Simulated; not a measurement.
**MgS (F-43m): all-electron equation of state in Python**

Where is the equilibrium volume of MgS (F-43m) with all electrons, and how stiff is it? The task is an all-electron equation of state, for MgS (F-43m).

All numbers are computed with the Python package of the program. Level of theory: DFT LDA, all-electron LAPW.

## (1) The system

It takes space group F-43m (No. 216, cubic). The conventional cell has a = 5.666 Å, b = 5.666 Å, c = 5.666 Å, α = 90.00°, β = 90.00°, γ = 90.00°. Mg (site symmetry -43m) is surrounded by 4 S at 2.45 Å. Around S (site symmetry -43m) lie 4 Mg at 2.45 Å.

No structure file is read: the coordinates are typed or built in the script.

## (2) The script

Input file eos_lapw.py:

```python
# -*- coding: utf-8 -*-
"""All-electron equation of state of MgS."""

import dft as az
from ase.eos import EquationOfState
from ase.units import GPa
import numpy as np

vectors0 = np.array([
    [0.0, 2.83312, 2.83312],
    [2.83312, 0.0, 2.83312],
    [2.83312, 2.83312, 0.0],
])
sites = [
    ("Mg", [0.0, 0.0, 0.0]),
    ("S", [0.75, 0.75, 0.75]),
]


def build(cell):
    crystal = az.Crystal(lattice=az.Lattice.of(cell))
    for symbol, position in sites:
        crystal = crystal.atom(symbol, position)
    return crystal

volumes, energies = [], []
for scale in np.linspace(0.94, 1.06, 5):
    cell = vectors0 * scale ** (1 / 3)
    model = build(cell).calculation()
    model = model.functional("lda").occupations("Fixed")
    model = model.kpoints(6, 6, 6)
    model = model.pseudopotentials("all_electron", lapw=True)
    r = model.run().report
    volumes.append(abs(np.linalg.det(cell)) / len(sites))
    energies.append(r["free_energy_ev"] / len(sites))
    print(f"{scale:.3f} {volumes[-1]:9.4f} A^3/atom {energies[-1]:16.5f} eV/atom  (estimated basis error {1000 * r['lapw_basis_errors']['total_ev_per_atom']:.2f} meV/atom)")
v0, e0, bulk = EquationOfState(volumes, energies, eos="birchmurnaghan").fit()
print(f"V0 = {v0:.4f} A^3/atom, B0 = {bulk / GPa:.1f} GPa")
```

## (3) The calls as engine input

The package turns the script's settings into the engine's input (first run):

```yaml
crystal:
  lattice:
    - [0.0, 2.7752849963242316, 2.7752849963242316]
    - [2.7752849963242316, 0.0, 2.7752849963242316]
    - [2.7752849963242316, 2.7752849963242316, 0.0]
  atoms:
    - { symbol: Mg, position: [0.0, 0.0, 0.0] }
    - { symbol: S, position: [0.75, 0.75, 0.75] }
kpoints:
  mp_grid:
    grid: [6, 6, 6]
hamiltonian:
  xc: lda
  pseudopotentials:
    kind: all_electron
    lapw: {}
scf:
  occupations:
    method: fixed
```

## (4) The run

Command:

```console
$ python eos_lapw.py
```

The program printed:

```text
0.940   21.3758 A^3/atom      -8131.16608 eV/atom  (estimated basis error 0.11 meV/atom)
0.970   22.0580 A^3/atom      -8131.16826 eV/atom  (estimated basis error 0.11 meV/atom)
1.000   22.7402 A^3/atom      -8131.16258 eV/atom  (estimated basis error 0.11 meV/atom)
1.030   23.4224 A^3/atom      -8131.15017 eV/atom  (estimated basis error 0.11 meV/atom)
1.060   24.1046 A^3/atom      -8131.13203 eV/atom  (estimated basis error 0.11 meV/atom)
V0 = 21.8909 A^3/atom, B0 = 61.5 GPa
```

It took 18 s on 1 thread of Arm Neoverse V2, shared host; peak memory 0.32 GiB.

## (5) What changed from run to run

The engine's inputs for some of the other runs:

Run 2, against run 1:

```diff
@@ -3,3 +3,3 @@
-    - [0.0, 2.7752849963242316, 2.7752849963242316]
-    - [2.7752849963242316, 0.0, 2.7752849963242316]
-    - [2.7752849963242316, 2.7752849963242316, 0.0]
+    - [0.0, 2.8045006695686934, 2.8045006695686934]
+    - [2.8045006695686934, 0.0, 2.8045006695686934]
+    - [2.8045006695686934, 2.8045006695686934, 0.0]
```

Run 3, against run 1:

```diff
@@ -3,3 +3,3 @@
-    - [0.0, 2.7752849963242316, 2.7752849963242316]
-    - [2.7752849963242316, 0.0, 2.7752849963242316]
-    - [2.7752849963242316, 2.7752849963242316, 0.0]
+    - [0.0, 2.83312, 2.83312]
+    - [2.83312, 0.0, 2.83312]
+    - [2.83312, 2.83312, 0.0]
```

Run 4, against run 1:

```diff
@@ -3,3 +3,3 @@
-    - [0.0, 2.7752849963242316, 2.7752849963242316]
-    - [2.7752849963242316, 0.0, 2.7752849963242316]
-    - [2.7752849963242316, 2.7752849963242316, 0.0]
+    - [0.0, 2.861172517459625, 2.861172517459625]
+    - [2.861172517459625, 0.0, 2.861172517459625]
+    - [2.861172517459625, 2.861172517459625, 0.0]
```

## (6) The runs side by side

One row for each of the 5 runs:

| run | volume (Å³/atom) | energy from run 2 (meV/atom) | gap on the mesh (eV) | SCF cycles | CPU time (s) |
| --- | --- | --- | --- | --- | --- |
| 1 | 21.376 | 2.18 | 3.48 | 7 | 3.4 |
| 2 | 22.058 | 0.00 | 3.32 | 7 | 3.5 |
| 3 | 22.740 | 5.68 | 3.17 | 7 | 3.5 |
| 4 | 23.422 | 18.09 | 3.03 | 7 | 3.4 |
| 5 | 24.105 | 36.23 | 2.89 | 7 | 3.4 |

## (7) Results

| quantity | value |
| --- | --- |
| runs compared | 5 |
| range of energy | 36.23 meV/atom |
| lowest point, volume (Å³/atom) | 22.058 |
| equilibrium volume (fit) | 21.89 Å³/atom |
| bulk modulus (fit) | 61 GPa |

What this shows: A third-order Birch-Murnaghan fit through the 5 points has its minimum at 21.89 Å³ an atom, 3.7 % below the typed cell, with a bulk modulus of 61 GPa and dB/dP = 4.1. From that minimum the energy rises by 2.4 meV an atom on the compressed side and 36.5 meV on the expanded side. The window is off centre, so dB/dP is rough. All-electron totals depend on functional, relativistic treatment and basis; only differences at equal settings carry meaning. The structure comes from a database of computed cells and needn't be a stable or known phase.
